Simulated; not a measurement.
Crystal: CaCu2P2.

```
Cu Ca P
1.0
    -2.00325    2.00325    4.83649
     2.00325   -2.00325    4.83649
     2.00325    2.00325   -4.83649
Cu Ca P
2 1 2
Direct
  0.25000 0.75000 0.50000
  0.75000 0.25000 0.50000
  0.00000 0.00000 0.00000
  0.38122 0.38122 0.00000
  0.61878 0.61878 0.00000
```

The cell comes from a database or a generator and needn't be the stable form of this composition.

```yaml
Program: an electronic-structure code
Task: relaxation of cell and atoms
Functional: r2SCAN
Potentials_or_basis: built-in PAW
Cutoff: "500 eV (not typed: the program's choice for these potentials)"
k_mesh: 9 × 9 × 9
Occupations: fermi-dirac, width 0.05 eV
Spin: no spin polarisation
Hubbard_terms: Cu d U = 5 eV
```

At the start: volume 15.53 Å³/atom.

Problem. How do energy, volume and symmetry change on relaxing?

Solution. It ends after 5 steps and the volume is 15.77 Å³/atom (+1.5 %); space group I4/mmm (No. 139, to 0.05 Å).

Step by step:
```
step  energy change (eV)  largest force (eV/Å)  volume (Å³)
   1              0.0000                0.4795        77.64
   2             -0.0125                0.2639        78.30
   3             -0.0169                0.0040        78.79
   4             -0.0169                0.0016        78.84
   5             -0.0174                0.0015        78.84
```

Final structure:
```
CELL_PARAMETERS angstrom
-2.01231 2.01231 4.86729
2.01231 -2.01231 4.86729
2.01231 2.01231 -4.86729
ATOMIC_POSITIONS crystal
Cu 0.25000 0.75000 0.50000
Cu 0.75000 0.25000 0.50000
Ca 0.00000 0.00000 0.00000
P 0.38369 0.38369 0.00000
P 0.61631 0.61631 0.00000
```

Caveat: the plane-wave basis is chosen anew once the cell has moved, so the energies of steps on either side of that aren't comparable; U without spin polarisation on a metal has little footing; the PAW data sets come from PBE, with cores solved anew for the run's functional, which leaves a small shift of forces and pressure; the U is typed as a test and isn't derived for this compound.

Cost: the r2SCAN+U cell relaxation behind this (5 atoms in its input) took 1.8 min of wall time on 2 threads of Arm Neoverse V1, with a peak memory of 1.1 GiB. Command: `dft run input.yaml --threads 2 --pin off --max-ram 5632MiB --backend cpu --events-out ev --progress --plain --runs-dir out`. The host was shared, and the program was a development build.
